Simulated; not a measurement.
**Cd: response to strain**

Aim: deform Cd (zz strain of +1 %) and compute stress, forces and field gradients with LAPW, PAW and all-electron datasets made for the crystal.

Program: an electronic-structure code. Level of theory: DFT PBEsol, scalar-relativistic. These are calculated values, not measurements.

### 1 Starting point

The structure is hexagonal, space group P6_3/mmc (No. 194). Conventional cell: a = 2.979 Å, b = 2.979 Å, c = 5.618 Å, α = 90.00°, β = 90.00°, γ = 120.00°. Cd (site symmetry -6m2) has 12 Cd at 2.98 to 3.29 Å as nearest neighbours.

As a file:

```cif
data_structure
_symmetry_space_group_name_H-M 'P6_3/mmc'
_symmetry_Int_Tables_number 194
_cell_length_a 2.9789
_cell_length_b 2.9789
_cell_length_c 5.6176
_cell_angle_alpha 90.000
_cell_angle_beta 90.000
_cell_angle_gamma 120.000
_cell_volume 43.17
loop_
_atom_site_label
_atom_site_type_symbol
_atom_site_symmetry_multiplicity
_atom_site_Wyckoff_symbol
_atom_site_fract_x
_atom_site_fract_y
_atom_site_fract_z
_atom_site_occupancy
Cd1 Cd 2 c 0.33333 0.66667 0.25000 1
```

The file gives the conventional cell by its symmetry; the runs use the cell typed in the input.

Atoms are numbered in the order of the input: Cd1, Cd2.

### 2 The deformed structure

Space group P6_3/mmc before, P6_3/mmc after.

### 3 Full-potential LAPW

File input.yaml:

```yaml
crystal:
  lattice:
    - [2.9788725081, 0.0, 0.0]
    - [-1.489436254, 2.5797792666, 0.0]
    - [0.0, 0.0, 5.6738265]
  atoms:
    - { symbol: Cd, position: [0.3333333333, 0.6666666667, 0.25] }
    - { symbol: Cd, position: [0.6666666667, 0.3333333333, 0.75] }
kpoints:
  mp_grid: { grid: [14, 14, 7] }
  band_path:
    path:
      - [0.0, 0.0, 0.0]
      - [0.5, 0.0, 0.0]
      - [0.3333333333, 0.3333333333, 0.0]
      - [0.0, 0.0, 0.0]
      - [0.0, 0.0, 0.5]
      - [0.5, 0.0, 0.5]
      - [0.3333333333, 0.3333333333, 0.5]
      - [0.0, 0.0, 0.5]
      - [0.5, 0.0, 0.5]
    npoints: 5
scf:
  occupations: { method: fermi_dirac, width: 0.05 }
hamiltonian:
  xc: pbesol
  pseudopotentials: { kind: all_electron, lapw: { basis_error: 0.00025 } }
output:
  forces: true
  stress: true
  eigenvalues: true
```

Started as:

```sh
dft run input.yaml --threads 1 --pin off --max-ram 3072MiB --backend cpu --events-out ev --progress --plain --runs-dir out
```

The log of the run (excerpt; [...] marks lines left out):

```text
LAPW: plane waves up to 8.233 Å⁻¹, error target 2.5e-4 eV per atom; small_component_spin mean_spin; Cd in spheres of 1.489 Å, 20 of its electrons in bands, Dirac shells []
[...]
Pseudopotentials: kind: all_electron
Pseudopotential: Cd, LAPW, valence charge 20, Koelling and Harmon's equation, gaussian nucleus
Functional definition: PBEsol
[...]
Crystal: 2 atoms, lattice volume = 43.602 Å³
Basis set: ecut = 258.26545649484757 eV, 399 PW (Γ), exchange–correlation at level 2
Bands: 24, of which v1, the nominal top of the filled ones, is band 20 counted from 1 (19 counted from 0)
Symmetry: 24 space group operations
Space group: P63/mmc (ITA 194), of the structure as read, at distance tolerance 3.5e-5 Å
k-points: 96 of 1372
[...]
SCF iter   1: F=—  HF=-304330.253556 eV  |F-HF|=—  |Δ(HF+E_count)|=         —  Δρ=1.43e-2  dr2=6.84e-2  ethr=1.70e-4  ⟨swp⟩=3.0  Hψ=15683  notcnv=0
[...]
SCF iter   8: F=-304330.113722 eV  HF=-304330.113722 eV  |F-HF|=1.23e-8  |Δ(HF+E_count)|=   1.52e-7  Δρ=8.48e-6  dr2=3.59e-8  ethr=2.08e-9  ⟨swp⟩=2.0  Hψ=6646  notcnv=0
[...]
NSCF: frozen V_eff on 41 k-points
SCF converged after 8 iterations
Free energy (F): -304330.113722 eV
[...]
E sigma→0 (E₀):  -304330.110481 eV
Entropy (-TS):   -0.006483 eV (-3.242 meV/atom)
Fermi energy:    15.480209 eV
[...]
--- Forces (eV/Å), atoms counted from 1 ---
  atom   1  Cd     0.00000000    -0.00000000     0.00000000
  atom   2  Cd    -0.00000000     0.00000000    -0.00000000
[...]
--- Stress (GPa, compression-positive) ---
       -1.675520       0.000000       0.000000
        0.000000      -1.675520       0.000000
        0.000000       0.000000      -2.034989
  P = ⅓ Tr σ = -1.7953 GPa (-17.953 kbar)
--- Band table (eV; the first three rows and the last of 96) ---
  k-point 0: bands = ["-87.4711", "-87.4702", "-48.5622", "-48.5446", "-48.5233", "-48.5233", "-48.5214", "-48.5214", "5.6508", "5.9002", "6.2905", "6.2905", "6.3386", "6.3386", "6.6506", "6.8275", "6.8275", "7.0642", "7.0642", "12.3179", "12.4037", "25.4715", "29.2253", "29.9741"]
[...]
```

Wall time 13 s (1 thread of Intel Xeon 6975P-C (Granite Rapids), shared host); peak memory 0.48 GiB.

This run gives: pressure -1.80 GPa; no gap.

### 4 Frozen-core PAW

File input.yaml:

```yaml
crystal:
  lattice:
    - [2.9788725081, 0.0, 0.0]
    - [-1.489436254, 2.5797792666, 0.0]
    - [0.0, 0.0, 5.6738265]
  atoms:
    - { symbol: Cd, position: [0.3333333333, 0.6666666667, 0.25] }
    - { symbol: Cd, position: [0.6666666667, 0.3333333333, 0.75] }
kpoints:
  mp_grid: { grid: [14, 14, 7] }
scf:
  occupations: { method: fermi_dirac, width: 0.05 }
hamiltonian:
  xc: pbesol
  pseudopotentials: { kind: paw }
output:
  forces: true
  stress: true
  eigenvalues: true
  efg: { contact_densities: true }
```

Started as:

```sh
dft run input.yaml --threads 1 --pin off --max-ram 3072MiB --backend cpu --events-out ev --progress --plain --runs-dir out
```

The log of the run (excerpt; [...] marks lines left out):

```text
Cd: output.efg is read without spin–orbit coupling, which moves field gradients at and beside such atoms by some per cent and up to a factor of two; PAW files take it under magnetization.noncollinear and magnetization.spin_orbit
[...]
Pseudopotentials: kind: paw
Pseudopotential: Cd, paw, valence charge 20, recommended cutoff 420 eV (normal)
[... 1 set-up line as earlier in the session ...]
[...]
Crystal: 2 atoms, lattice volume = 43.602 Å³
Basis set: ecut = 420 eV, 835 PW (Γ), exchange–correlation on 40×40×80 points (8 copies of the dense FFT grid, shifted against one another)
Bands: 24, of which v1, the nominal top of the filled ones, is band 20 counted from 1 (19 counted from 0)
[... 2 set-up lines as earlier in the session ...]
k-points: 96 of 1372
[...]
Free energy (F): -16368.104187 eV
[...]
E sigma→0 (E₀):  -16368.100944 eV
Entropy (-TS):   -0.006487 eV (-3.243 meV/atom)
Fermi energy:    14.353316 eV
[...]
--- Forces (eV/Å), atoms counted from 1 ---
  atom   1  Cd     0.00000000    -0.00000000     0.00000000
  atom   2  Cd    -0.00000000     0.00000000    -0.00000000
[...]
--- Stress (GPa, compression-positive) ---
       -1.667096       0.000000       0.000000
        0.000000      -1.667096       0.000000
        0.000000       0.000000      -2.030093
  P = ⅓ Tr σ = -1.7881 GPa (-17.881 kbar)
--- PAW observables at the nuclei: V_zz in 10²¹ V/m², potentials from the cell's mean, atoms counted from 1 ---
  atom   1  Cd V_zz =    +7.995494   η = 0.0000   by run symmetry: allowed
            electrostatic potential = -7709.933509 V   contact ρ = 1034417.884868 e/Å³
  atom   2  Cd V_zz =    +7.995494   η = 0.0000   by run symmetry: allowed
            electrostatic potential = -7709.933509 V   contact ρ = 1034417.884868 e/Å³
--- Band table (eV; the first three rows and the last of 96) ---
[... band rows left out ...]
[...]
```

Wall time 2.4 s (1 thread of Intel Xeon 6975P-C (Granite Rapids), shared host); peak memory 0.42 GiB.

In short: pressure -1.79 GPa; no gap; Vzz Cd1 8.00 (η = 0.00) (10²¹ V/m²).

### 5 All-electron PAW on datasets made for the crystal

input.yaml: that of step 4 with these lines changed.

```diff
@@ -14,3 +14,3 @@
   xc: pbesol
-  pseudopotentials: { kind: paw }
+  pseudopotentials: { kind: all_electron, datasets: crystal }
 output:
```

Started as:

```sh
dft run input.yaml --threads 1 --pin off --max-ram 3072MiB --backend cpu --events-out ev --progress --plain --runs-dir out
```

The log of the run (excerpt; [...] marks lines left out):

```text
[...]
band count auto-derived: 17 (N_el = 24.0; filled up to band 12; 16 by the electrons, moments and atoms)
Cd: output.efg is read without spin–orbit coupling, which moves field gradients at and beside such atoms by some per cent and up to a factor of two; PAW files take it under magnetization.noncollinear and magnetization.spin_orbit
[...]
[... 1 set-up line as earlier in the session ...]
Pseudopotential: Cd, paw, valence charge 12, recommended cutoff 260 eV (normal), Koelling and Harmon's equation, gaussian nucleus
[... 1 set-up line as earlier in the session ...]
[...]
Crystal: 2 atoms, lattice volume = 43.602 Å³
Basis set: ecut = 260 eV, 411 PW (Γ), exchange–correlation on 32×32×60 points (8 copies of the dense FFT grid, shifted against one another)
Bands: 17, of which v1, the nominal top of the filled ones, is band 12 counted from 1 (11 counted from 0)
[... 1 set-up line as earlier in the session ...]
[...]
--- Forces (eV/Å), atoms counted from 1 ---
  atom   1  Cd    -0.00000000    -0.00000000     0.00000000
  atom   2  Cd    -0.00000000     0.00000000    -0.00000000
[...]
--- Stress (GPa, compression-positive) ---
       -1.674459       0.000000       0.000000
        0.000000      -1.674459       0.000000
        0.000000       0.000000      -2.035513
  P = ⅓ Tr σ = -1.7948 GPa (-17.948 kbar)
--- PAW observables at the nuclei: V_zz in 10²¹ V/m², potentials from the cell's mean, atoms counted from 1 ---
  atom   1  Cd V_zz =    +8.186699   η = 0.0000   by run symmetry: allowed
            electrostatic potential = -7708.000656 V   contact ρ = 1034388.040114 e/Å³
  atom   2  Cd V_zz =    +8.186699   η = 0.0000   by run symmetry: allowed
            electrostatic potential = -7708.000656 V   contact ρ = 1034388.040114 e/Å³
--- Band table (eV; the first three rows and the last of 96) ---
  k-point 0: bands = ["5.6511", "5.9005", "6.2907", "6.2907", "6.3388", "6.3388", "6.6506", "6.8278", "6.8278", "7.0645", "7.0645", "12.3179", "12.4037", "25.4715", "29.2250"]
[...]
```

Run time: 5.2 s. Hardware: 1 thread of Intel Xeon 6975P-C (Granite Rapids), shared host; peak memory 0.45 GiB.

Result: pressure -1.79 GPa; no gap; Vzz Cd1 8.19 (η = 0.00) (10²¹ V/m²).

### 6 Side by side

Stress (GPa, compression positive):

| method | xx | yy | zz | yz | xz | xy |
| --- | --- | --- | --- | --- | --- | --- |
| LAPW | -1.68 | -1.68 | -2.03 | 0.00 | 0.00 | 0.00 |
| PAW | -1.67 | -1.67 | -2.03 | 0.00 | 0.00 | 0.00 |
| crystal datasets | -1.67 | -1.67 | -2.04 | 0.00 | 0.00 | 0.00 |

| method | pressure (GPa) | Vzz Cd1 (10²¹ V/m²) | SCF cycles, all passes |
| --- | --- | --- | --- |
| LAPW | -1.80 | – | 8 |
| PAW | -1.79 | 8.00 | 6 |
| crystal datasets | -1.79 | 8.19 | 8 |

### 7 Outcome

```
                                 quantity                                              value
                                 pressure  LAPW -1.80, PAW -1.79, crystal datasets -1.79 GPa
largest shear or deviatoric stress (LAPW)                                           0.24 GPa
```

What this shows: The largest part of the stress beyond the pressure is 0.24 GPa in size, in the zz component; the atoms are carried along and not relaxed. No run of the undeformed cell stands beside it, so the pressure holds what the given cell had before the change. PAW: stress within 0.01 GPa of LAPW. Crystal datasets: stress within 0.01 GPa of LAPW.
